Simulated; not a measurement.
**C8H16: a spread of methods and bases**

Aim: run C8H16 under a spread of inputs, and see what each costs and gives.

The runs use an electronic-structure code, Gaussian basis; the settings change from run to run.

1 further run of the same task is left out (it didn't finish).

## Step 1: The geometry

The geometry comes from an earlier relaxation with PBE0-D4 in a triple-zeta def2 set; it is a stationary point, not always the lowest conformer.

SMILES `C=C(C)CC(C)(C)C`, 24 atoms, charge 0, spin multiplicity 1.

Atoms are counted from 1 here; the program's logs count them from 0.

Bond lengths: C1–C2 1.330 Å, C1–H9 1.084 Å, C1–H10 1.085 Å, C2–C3 1.497 Å, C2–C4 1.505 Å, C3–H11 1.096 Å, C3–H12 1.091 Å, C3–H13 1.093 Å, C4–C5 1.546 Å, C4–H14 1.095 Å, C4–H15 1.096 Å, C5–C6 1.526 Å, C5–C7 1.525 Å, C5–C8 1.525 Å, C6–H16 1.094 Å, C6–H17 1.094 Å, C6–H18 1.094 Å, C7–H19 1.092 Å and more. Angles: C2–C1–H9 121.6°, C2–C1–H10 121.5°, H9–C1–H10 117.0°, C1–C2–C3 121.3°, C1–C2–C4 121.7°, C3–C2–C4 116.9°, C2–C3–H11 110.1°, C2–C3–H12 111.6°, C2–C3–H13 111.8°, H11–C3–H12 108.2°, H11–C3–H13 106.4°, H12–C3–H13 108.5°, C2–C4–C5 116.9°, C2–C4–H14 109.1°, C2–C4–H15 108.8°, C5–C4–H14 107.3°, C5–C4–H15 107.7°, H14–C4–H15 106.5° and more.

## Step 2: r2SCAN0/cc-pVTZ-DK

This run has density fitting with cc-pVTZ-jkfit, D3(BJ) dispersion, the search for lower states set to full.

in.yaml reads:

```yaml
crystal:
  periodic: [false, false, false]
  atoms:
    - {symbol: C, position_ang: [1.458906, -1.448933, -1.466754]}
    - {symbol: C, position_ang: [0.433076, -0.602117, -1.452073]}
    - {symbol: C, position_ang: [0.249208, 0.416130, -2.534403]}
    - {symbol: C, position_ang: [-0.621005, -0.653856, -0.378992]}
    - {symbol: C, position_ang: [-0.350033, 0.161281, 0.906590]}
    - {symbol: C, position_ang: [-1.600674, 0.070369, 1.776894]}
    - {symbol: C, position_ang: [-0.064867, 1.626354, 0.592871]}
    - {symbol: C, position_ang: [0.832853, -0.424913, 1.669635]}
    - {symbol: H, position_ang: [1.570912, -2.217832, -0.710209]}
    - {symbol: H, position_ang: [2.216832, -1.406976, -2.241651]}
    - {symbol: H, position_ang: [-0.674490, 0.213921, -3.087614]}
    - {symbol: H, position_ang: [1.079430, 0.405465, -3.242083]}
    - {symbol: H, position_ang: [0.151960, 1.426626, -2.129740]}
    - {symbol: H, position_ang: [-0.775220, -1.694838, -0.077158]}
    - {symbol: H, position_ang: [-1.571873, -0.307088, -0.800425]}
    - {symbol: H, position_ang: [-1.457672, 0.603943, 2.720636]}
    - {symbol: H, position_ang: [-1.840542, -0.970279, 2.013186]}
    - {symbol: H, position_ang: [-2.465813, 0.508412, 1.270821]}
    - {symbol: H, position_ang: [0.858908, 1.738735, 0.020581]}
    - {symbol: H, position_ang: [0.049774, 2.196070, 1.519226]}
    - {symbol: H, position_ang: [-0.880972, 2.079561, 0.022639]}
    - {symbol: H, position_ang: [0.649318, -1.469292, 1.938835]}
    - {symbol: H, position_ang: [1.747691, -0.384387, 1.075173]}
    - {symbol: H, position_ang: [1.004274, 0.133635, 2.594024]}
basis:
  gaussian: {orbitals: cc-pVTZ-DK, fitting: {mean_field: cc-pVTZ-jkfit}}
hamiltonian: {xc: {name: r2SCAN0}, dispersion: d3bj}
scf: {lower_state_search: full}
```

On the command line:

```console
$ dft run in.yaml --threads 4 --pin off --events-out ev --progress --plain --max-ram 66560MiB --backend cuda --devices 0, --max-vram 37GiB
```

The log of the run:

```text
Warning: the engine holds no damping parameters fitted to this dispersion correction and functional, so the run takes those fitted to r2scan0 beside the three-body term, which d3bj leaves out (hamiltonian.dispersion, under Limitations)
Functional definition: r2SCAN0
  name "r2SCAN0"
  cite "Bursch, Neugebauer, Ehlert & Grimme, J. Chem. Phys. 156, 134105 (2022) doi:10.1063/5.0086040"
  cite "Furness, Kaplan, Ning, Perdew & Sun, J. Phys. Chem. Lett. 11, 8208 (2020) doi:10.1021/acs.jpclett.0c02405"
  cite "Furness, Kaplan, Ning, Perdew & Sun, J. Phys. Chem. Lett. 11, 9248 (2020) doi:10.1021/acs.jpclett.0c03077"
  parent r2scan
  parameter a = 0.25
  parameter k0 = 0.174
  parameter k1 = 0.065
  parameter a1 = 4.9479
  exchange = (1 - a)*r2scan_x(k0 = k0, k1 = k1, a1 = a1) + a*exact_x
  correlation = r2scan_c
1112 factors; integrals over basis functions are off by at most 6.8e-1 eV
mean field evaluation 1: about -8541.9337 eV, gradient 8.1e1 eV
mean field evaluation 2: about -8541.9411 eV, gradient 8.1e1 eV
mean field evaluation 4: about -8556.9768 eV, gradient 1.4e1 eV
mean field evaluation 8: about -8557.4016 eV, gradient 3.4e-1 eV
mean field evaluation 16: about -8557.4011 eV, gradient 1.5e-4 eV
mean field -8557.40114091 eV, -314.4786915137 hartree, gradient 2.1e-5 eV, S^2 0.000000; 0 other end points of the search recorded, 0 dependent functions left out
reference -8557.40115292 eV, -314.4786919549 hartree; 32, 32 occupied and 432, 432 virtual orbitals, 1112 factors
Total energy: -8557.62201588 eV, -314.4868085192 hartree
Relativity: scalar
```

It took 13 s on 1 × H100 (card shared with other runs) with 4 threads of AMD EPYC 7R13, shared host.

## Step 3: HF/aug-pcseg-2

This run has atoms shaken by 0.15 Å, the search for lower states set to light.

in.yaml reads:

```yaml
crystal:
  periodic: [false, false, false]
  atoms:
    - {symbol: C, position_ang: [1.628828, -1.485291, -1.547351]}
    - {symbol: C, position_ang: [0.363739, -0.965951, -1.561918]}
    - {symbol: C, position_ang: [0.429858, 0.416130, -2.713554]}
    - {symbol: C, position_ang: [-0.753367, -0.757252, -0.272404]}
    - {symbol: C, position_ang: [-0.629200, 0.007894, 0.885418]}
    - {symbol: C, position_ang: [-1.660933, -0.095574, 1.817909]}
    - {symbol: C, position_ang: [-0.113398, 1.461598, 0.821668]}
    - {symbol: C, position_ang: [0.633705, -0.589149, 1.539537]}
    - {symbol: H, position_ang: [1.676345, -2.136051, -0.801405]}
    - {symbol: H, position_ang: [2.337903, -1.256662, -2.135460]}
    - {symbol: H, position_ang: [-0.665135, 0.310167, -2.846497]}
    - {symbol: H, position_ang: [1.208236, 0.585226, -3.374046]}
    - {symbol: H, position_ang: [0.196227, 1.444367, -2.108906]}
    - {symbol: H, position_ang: [-0.827866, -1.364656, -0.075247]}
    - {symbol: H, position_ang: [-1.555561, -0.475789, -0.802999]}
    - {symbol: H, position_ang: [-1.423965, 0.659078, 2.808887]}
    - {symbol: H, position_ang: [-1.759995, -0.943213, 2.279911]}
    - {symbol: H, position_ang: [-2.544409, 0.784850, 0.976497]}
    - {symbol: H, position_ang: [0.540445, 1.606560, -0.116805]}
    - {symbol: H, position_ang: [0.060076, 2.193891, 1.554297]}
    - {symbol: H, position_ang: [-0.925771, 2.103099, -0.345625]}
    - {symbol: H, position_ang: [0.686256, -1.394116, 2.124803]}
    - {symbol: H, position_ang: [2.031738, -0.247202, 1.086557]}
    - {symbol: H, position_ang: [0.807475, 0.166425, 2.631465]}
basis:
  gaussian: {orbitals: aug-pcseg-2}
hamiltonian: {xc: {name: HF}}
scf: {lower_state_search: light}
output: {forces: true}
```

Same command.

The log of the run:

```text
Functional definition: HF
  name "HF"
  cite "Fock, Z. Phys. 61, 126 (1930) doi:10.1007/BF01340294"
  parent pbe
  exchange = exact_x
  correlation = 0
3160 factors; their error is unknown
mean field evaluation 1: about -8464.2788 eV, gradient 6.1e1 eV
mean field evaluation 2: about -8471.9557 eV, gradient 3.5e1 eV
mean field evaluation 4: about -8475.2073 eV, gradient 2.4e0 eV
mean field evaluation 8: about -8475.2328 eV, gradient 8.9e-2 eV
mean field evaluation 16: about -8475.3670 eV, gradient 2.4e-5 eV
mean field -8475.36700648 eV, -311.4639926782 hartree, gradient 2.4e-5 eV, S^2 0.000000; 0 other end points of the search recorded, 3 dependent functions left out
the calculation of the forces begins
reference -8475.36700648 eV, -311.4639926782 hartree; 32, 32 occupied and 701, 701 virtual orbitals, 3160 factors
Total energy: -8475.36700648 eV, -311.4639926782 hartree
Atom 0 at     1.628828    -1.485291    -1.547351 Å, force    -9.518040     0.213511     3.244126 eV/Å
Atom 1 at     0.363739    -0.965951    -1.561918 Å, force     4.586494     6.140535    -0.371488 eV/Å
Atom 2 at     0.429858     0.416130    -2.713554 Å, force    -6.394585     0.219194     7.079525 eV/Å
Atom 3 at    -0.753367    -0.757252    -0.272404 Å, force     9.689173    58.280864   -26.624057 eV/Å
Atom 4 at    -0.629200     0.007894     0.885418 Å, force     9.177391     3.664971     2.564636 eV/Å
Atom 5 at    -1.660933    -0.095574     1.817909 Å, force    -3.626069    10.563236     0.756556 eV/Å
Atom 6 at    -0.113398     1.461598     0.821668 Å, force    -1.976196     1.537900   -10.116117 eV/Å
Atom 7 at     0.633705    -0.589149     1.539537 Å, force     6.449701     7.607732     3.691818 eV/Å
Atom 8 at     1.676345    -2.136051    -0.801405 Å, force     1.698854    -3.021254     2.785988 eV/Å
Atom 9 at     2.337903    -1.256662    -2.135460 Å, force     4.699799     1.295023    -4.354261 eV/Å
Atom 10 at    -0.665135     0.310167    -2.846497 Å, force     1.056542     0.184045    -2.785883 eV/Å
Atom 11 at     1.208236     0.585226    -3.374046 Å, force     0.763413    -0.647698    -1.539158 eV/Å
Atom 12 at     0.196227     1.444367    -2.108906 Å, force     1.760668    -2.564705    -1.066706 eV/Å
Atom 13 at    -0.827866    -1.364656    -0.075247 Å, force    -8.336088   -63.659102    20.430711 eV/Å
Atom 14 at    -1.555561    -0.475789    -0.802999 Å, force    -3.070523     0.864047    -1.699495 eV/Å
Atom 15 at    -1.423965     0.659078     2.808887 Å, force    -0.842072    -2.107304    -3.298939 eV/Å
Atom 16 at    -1.759995    -0.943213     2.279911 Å, force    -2.265757    -5.122495     1.492079 eV/Å
Atom 17 at    -2.544409     0.784850     0.976497 Å, force     1.306974    -3.650335     3.449175 eV/Å
Atom 18 at     0.540445     1.606560    -0.116805 Å, force     0.360134    -0.869165     2.961915 eV/Å
Atom 19 at     0.060076     2.193891     1.554297 Å, force    -0.328392    -0.023290     1.061938 eV/Å
Atom 20 at    -0.925771     2.103099    -0.345625 Å, force     0.718516    -1.090032     3.863376 eV/Å
Atom 21 at     0.686256    -1.394116     2.124803 Å, force    -0.220692    -4.244758     0.814656 eV/Å
Atom 22 at     2.031738    -0.247202     1.086557 Å, force    -5.194370    -1.614744     0.916046 eV/Å
Atom 23 at     0.807475     0.166425     2.631465 Å, force    -0.494873    -1.956178    -3.256442 eV/Å
Dipole moment:     0.149425    -0.130776     0.282741 e Å
```

Run time: 11 s. Hardware: 1 × H100 (card shared with other runs) with 4 threads of AMD EPYC 7R13, shared host; peak host memory 1.4 GiB.

Largest force 67.375 eV/Å, dipole 1.66 D.

## Step 4: BLYP/6-31G*

in.yaml reads:

```yaml
crystal:
  periodic: [false, false, false]
  atoms:
    - {symbol: C, position_ang: [1.458906, -1.448933, -1.466754]}
    - {symbol: C, position_ang: [0.433076, -0.602117, -1.452073]}
    - {symbol: C, position_ang: [0.249208, 0.416130, -2.534403]}
    - {symbol: C, position_ang: [-0.621005, -0.653856, -0.378992]}
    - {symbol: C, position_ang: [-0.350033, 0.161281, 0.906590]}
    - {symbol: C, position_ang: [-1.600674, 0.070369, 1.776894]}
    - {symbol: C, position_ang: [-0.064867, 1.626354, 0.592871]}
    - {symbol: C, position_ang: [0.832853, -0.424913, 1.669635]}
    - {symbol: H, position_ang: [1.570912, -2.217832, -0.710209]}
    - {symbol: H, position_ang: [2.216832, -1.406976, -2.241651]}
    - {symbol: H, position_ang: [-0.674490, 0.213921, -3.087614]}
    - {symbol: H, position_ang: [1.079430, 0.405465, -3.242083]}
    - {symbol: H, position_ang: [0.151960, 1.426626, -2.129740]}
    - {symbol: H, position_ang: [-0.775220, -1.694838, -0.077158]}
    - {symbol: H, position_ang: [-1.571873, -0.307088, -0.800425]}
    - {symbol: H, position_ang: [-1.457672, 0.603943, 2.720636]}
    - {symbol: H, position_ang: [-1.840542, -0.970279, 2.013186]}
    - {symbol: H, position_ang: [-2.465813, 0.508412, 1.270821]}
    - {symbol: H, position_ang: [0.858908, 1.738735, 0.020581]}
    - {symbol: H, position_ang: [0.049774, 2.196070, 1.519226]}
    - {symbol: H, position_ang: [-0.880972, 2.079561, 0.022639]}
    - {symbol: H, position_ang: [0.649318, -1.469292, 1.938835]}
    - {symbol: H, position_ang: [1.747691, -0.384387, 1.075173]}
    - {symbol: H, position_ang: [1.004274, 0.133635, 2.594024]}
basis:
  gaussian: {orbitals: "6-31G*"}
hamiltonian: {xc: {name: BLYP}}
output: {forces: true}
```

On the command line:

```console
$ dft run in.yaml --threads 4 --pin off --events-out ev --progress --plain --max-ram 66560MiB --backend cpu
```

The log of the run, cut to the lines that bear on the results:

```text
Functional definition: BLYP
  name "BLYP"
  cite "Becke, Phys. Rev. A 38, 3098 (1988) doi:10.1103/PhysRevA.38.3098"
  cite "Lee, Yang & Parr, Phys. Rev. B 37, 785 (1988) doi:10.1103/PhysRevB.37.785"
[...]
2040 factors; their error is unknown
[...]
mean field -8551.32514615 eV, -314.2554028247 hartree, gradient 4.1e-5 eV, S^2 0.000000; 0 other end points of the search recorded, 0 dependent functions left out
[...]
reference -8551.32550213 eV, -314.2554159067 hartree; 32, 32 occupied and 120, 120 virtual orbitals, 2040 factors
Total energy: -8551.32550213 eV, -314.2554159067 hartree
Atom 0 at     1.458906    -1.448933    -1.466754 Å, force     0.567443    -0.476879    -0.034137 eV/Å
Atom 1 at     0.433076    -0.602117    -1.452073 Å, force    -0.317240     0.236653    -0.022935 eV/Å
Atom 2 at     0.249208     0.416130    -2.534403 Å, force    -0.008466     0.133178    -0.169344 eV/Å
[...]
Atom 14 at    -1.571873    -0.307088    -0.800425 Å, force    -0.327767     0.071424    -0.128670 eV/Å
Atom 15 at    -1.457672     0.603943     2.720636 Å, force    -0.001754     0.163562     0.326502 eV/Å
Atom 16 at    -1.840542    -0.970279     2.013186 Å, force    -0.121009    -0.324924     0.105809 eV/Å
Atom 17 at    -2.465813     0.508412     1.270821 Å, force    -0.315192     0.133662    -0.123855 eV/Å
Atom 18 at     0.858908     1.738735     0.020581 Å, force     0.275879     0.091967    -0.168092 eV/Å
Atom 19 at     0.049774     2.196070     1.519226 Å, force     0.041821     0.237174     0.278385 eV/Å
Atom 20 at    -0.880972     2.079561     0.022639 Å, force    -0.242274     0.192692    -0.180676 eV/Å
Atom 21 at     0.649318    -1.469292     1.938835 Å, force    -0.014945    -0.343426     0.115182 eV/Å
Atom 22 at     1.747691    -0.384387     1.075173 Å, force     0.307970    -0.011584    -0.140343 eV/Å
Atom 23 at     1.004274     0.133635     2.594024 Å, force     0.097103     0.149798     0.319578 eV/Å
Dipole moment:    -0.068458     0.063537     0.001796 e Å
```

Wall time 2.3 s (4 threads of AMD EPYC 7R13, shared host).

Largest force 0.742 eV/Å, dipole 0.45 D.

## Step 5: PBE0-DH/def2-SVPD

in.yaml, as its differences from that of step 4:

```diff
@@ -28,4 +28,4 @@
 basis:
-  gaussian: {orbitals: "6-31G*"}
-hamiltonian: {xc: {name: BLYP}}
+  gaussian: {orbitals: def2-SVPD}
+hamiltonian: {xc: {name: PBE0-DH}}
 output: {forces: true}
```

On the command line:

```console
$ dft run in.yaml --threads 4 --pin off --events-out ev --progress --plain --max-ram 66560MiB --backend cuda --devices 0, --max-vram 37GiB
```

The log of the run, cut to the lines that bear on the results:

```text
Functional definition: PBE0-DH
  name "PBE0-DH"
  cite "Brémond & Adamo, J. Chem. Phys. 135, 024106 (2011) doi:10.1063/1.3604569"
  cite "Perdew, Burke & Ernzerhof, Phys. Rev. Lett. 77, 3865 (1996) doi:10.1103/PhysRevLett.77.3865"
[...]
2880 factors; integrals over basis functions are off by at most 9.9e-4 eV
[...]
mean field -8535.89858029 eV, -313.6884869859 hartree, gradient 4.9e-6 eV, S^2 0.000000; 0 other end points of the search recorded, 0 dependent functions left out
8 core orbitals not correlated: weight in the atoms' cores, before any rotation towards them, 1.000 or more for the frozen orbitals, at most 0.000 for the correlated occupied ones
reference -8535.89860970 eV, -313.6884880664 hartree; 24, 24 occupied and 256, 256 virtual orbitals, 2880 factors
second order -40.38846597 eV of doubles, -0.00000000 eV of singles
[...]
Atom 14 at    -1.571873    -0.307088    -0.800425 Å, force    -0.088113     0.020023    -0.038236 eV/Å
Atom 15 at    -1.457672     0.603943     2.720636 Å, force     0.010326     0.046726     0.086572 eV/Å
Atom 16 at    -1.840542    -0.970279     2.013186 Å, force    -0.024066    -0.097354     0.024061 eV/Å
Atom 17 at    -2.465813     0.508412     1.270821 Å, force    -0.078978     0.043158    -0.043900 eV/Å
Atom 18 at     0.858908     1.738735     0.020581 Å, force     0.088823     0.009918    -0.052683 eV/Å
Atom 19 at     0.049774     2.196070     1.519226 Å, force     0.009696     0.052733     0.078371 eV/Å
Atom 20 at    -0.880972     2.079561     0.022639 Å, force    -0.074713     0.039688    -0.052253 eV/Å
Atom 21 at     0.649318    -1.469292     1.938835 Å, force    -0.015697    -0.093695     0.024381 eV/Å
Atom 22 at     1.747691    -0.384387     1.075173 Å, force     0.090309     0.006358    -0.055299 eV/Å
Atom 23 at     1.004274     0.133635     2.594024 Å, force     0.018889     0.048267     0.081221 eV/Å
Dipole moment:    -0.068804     0.065726     0.009125 e Å
```

Wall time 5 s (1 × H100 (card shared with other runs) with 4 threads of AMD EPYC 7R13, shared host); peak host memory 2.1 GiB.

Largest force 0.337 eV/Å, dipole 0.46 D.

## Step 6: PBE/aug-cc-pVDZ

Set apart from the defaults: multiplicity 3, restricted open-shell orbitals, D3(BJ) with three-body dispersion, high accuracy.

in.yaml, as its differences from that of step 5:

```diff
@@ -28,4 +28,6 @@
 basis:
-  gaussian: {orbitals: def2-SVPD}
-hamiltonian: {xc: {name: PBE0-DH}}
+  gaussian: {orbitals: aug-cc-pVDZ}
+magnetization: {spin_polarized: false, initial_magnetization: 2}
+hamiltonian: {xc: {name: PBE}, dispersion: d3bjatm}
+accuracy: high
 output: {forces: true}
```

The command is unchanged.

The log of the run, cut to the lines that bear on the results:

```text
Functional definition: PBE
  name "PBE"
  cite "Perdew, Burke & Ernzerhof, Phys. Rev. Lett. 77, 3865 (1996) doi:10.1103/PhysRevLett.77.3865"
  parent pbe
[...]
6332 factors; integrals over basis functions are off by at most 3.4e-9 eV
[...]
mean field -8541.32554713 eV, -313.8879243388 hartree, gradient 6.0e-8 eV, S^2 2.000000; 5 other end points of the search recorded, 0 dependent functions left out
[...]
reference -8541.32555607 eV, -313.8879246673 hartree; 33, 31 occupied and 295, 297 virtual orbitals, 6332 factors
Total energy: -8541.96495495 eV, -313.9114221428 hartree
Atom 0 at     1.458906    -1.448933    -1.466754 Å, force     6.784712    -5.652761    -0.043075 eV/Å
Atom 1 at     0.433076    -0.602117    -1.452073 Å, force    -7.566357     6.407335     0.476927 eV/Å
Atom 2 at     0.249208     0.416130    -2.534403 Å, force     0.350960    -0.830037     0.581674 eV/Å
[...]
Atom 14 at    -1.571873    -0.307088    -0.800425 Å, force    -0.420332     0.266177    -0.152863 eV/Å
Atom 15 at    -1.457672     0.603943     2.720636 Å, force     0.056596     0.214724     0.382911 eV/Å
Atom 16 at    -1.840542    -0.970279     2.013186 Å, force    -0.099566    -0.414463     0.093447 eV/Å
Atom 17 at    -2.465813     0.508412     1.270821 Å, force    -0.341144     0.170718    -0.192110 eV/Å
Atom 18 at     0.858908     1.738735     0.020581 Å, force     0.360666     0.036468    -0.237654 eV/Å
Atom 19 at     0.049774     2.196070     1.519226 Å, force     0.024860     0.206030     0.368798 eV/Å
Atom 20 at    -0.880972     2.079561     0.022639 Å, force    -0.320726     0.184152    -0.228821 eV/Å
Atom 21 at     0.649318    -1.469292     1.938835 Å, force    -0.059440    -0.410471     0.095724 eV/Å
Atom 22 at     1.747691    -0.384387     1.075173 Å, force     0.420496     0.024469    -0.255247 eV/Å
Atom 23 at     1.004274     0.133635     2.594024 Å, force     0.086664     0.204757     0.368971 eV/Å
Dipole moment:    -0.042216     0.151431     0.056080 e Å
```

It took 11 s on 1 × H100 (card shared with other runs) with 4 threads of AMD EPYC 7R13, shared host; peak host memory 1.6 GiB.

Largest force 9.926 eV/Å, dipole 0.80 D.

## Step 7: B2PLYP/aug-cc-pVDZ

Set apart from the defaults: charge +1, multiplicity 2, density fitting with cc-pVTZ-jkfit.

in.yaml, as its differences from that of step 6:

```diff
@@ -28,6 +28,5 @@
 basis:
-  gaussian: {orbitals: aug-cc-pVDZ}
-magnetization: {spin_polarized: false, initial_magnetization: 2}
-hamiltonian: {xc: {name: PBE}, dispersion: d3bjatm}
-accuracy: high
-output: {forces: true}
+  gaussian: {orbitals: aug-cc-pVDZ, fitting: {mean_field: cc-pVTZ-jkfit}}
+total_charge: 1
+magnetization: {spin_polarized: true, initial_magnetization: 1}
+hamiltonian: {xc: {name: B2PLYP}}
```

The command is unchanged.

The log of the run, cut to the lines that bear on the results:

```text
Functional definition: B2PLYP
  name "B2PLYP"
  cite "Grimme, J. Chem. Phys. 124, 034108 (2006) doi:10.1063/1.2148954"
  cite "Becke, Phys. Rev. A 38, 3098 (1988) doi:10.1103/PhysRevA.38.3098"
  cite "Lee, Yang & Parr, Phys. Rev. B 37, 785 (1988) doi:10.1103/PhysRevB.37.785"
[...]
1112 factors; integrals over basis functions are off by at most 1.3e-1 eV
[...]
mean field -8528.78823446 eV, -313.4271865961 hartree, gradient 7.6e-6 eV, S^2 0.753842; 0 other end points of the search recorded, 0 dependent functions left out
8 core orbitals not correlated: weight in the atoms' cores, before any rotation towards them, 1.000 or more for the frozen orbitals, at most 0.000 for the correlated occupied ones
reference -8528.78849716 eV, -313.4271962503 hartree; 24, 23 occupied and 296, 297 virtual orbitals, 1112 factors
second order -37.96879081 eV of doubles, -0.00000000 eV of singles
Total energy: -8539.04007068 eV, -313.8039346283 hartree
```

Run time: 4.6 s. Hardware: 1 × H100 (card shared with other runs) with 4 threads of AMD EPYC 7R13, shared host; peak host memory 1.4 GiB.

⟨S²⟩ 0.754.

## Step 8: B97/cc-pVTZ-DK

in.yaml, as its differences from that of step 7:

```diff
@@ -28,5 +28,3 @@
 basis:
-  gaussian: {orbitals: aug-cc-pVDZ, fitting: {mean_field: cc-pVTZ-jkfit}}
-total_charge: 1
-magnetization: {spin_polarized: true, initial_magnetization: 1}
-hamiltonian: {xc: {name: B2PLYP}}
+  gaussian: {orbitals: cc-pVTZ-DK}
+hamiltonian: {xc: {name: B97}}
```

The command is unchanged.

The log of the run, cut to the lines that bear on the results:

```text
Functional definition: B97
  name "B97"
  cite "Becke, J. Chem. Phys. 107, 8554 (1997) doi:10.1063/1.475007"
[...]
      + integral(e_c_pw_opposite_spin*poly(b97_u_opposite, cos0, cos1, cos2))
2280 factors; their error is unknown
[...]
mean field -8560.43519144 eV, -314.5901908140 hartree, gradient 1.3e-5 eV, S^2 0.000000; 0 other end points of the search recorded, 0 dependent functions left out
reference -8560.43522463 eV, -314.5901920337 hartree; 32, 32 occupied and 432, 432 virtual orbitals, 2280 factors
Total energy: -8560.43522463 eV, -314.5901920337 hartree
Relativity: scalar
```

It took 4.4 s on 1 × H100 (card shared with other runs) with 4 threads of AMD EPYC 7R13, shared host.

(Continued in part 2 of 2.)
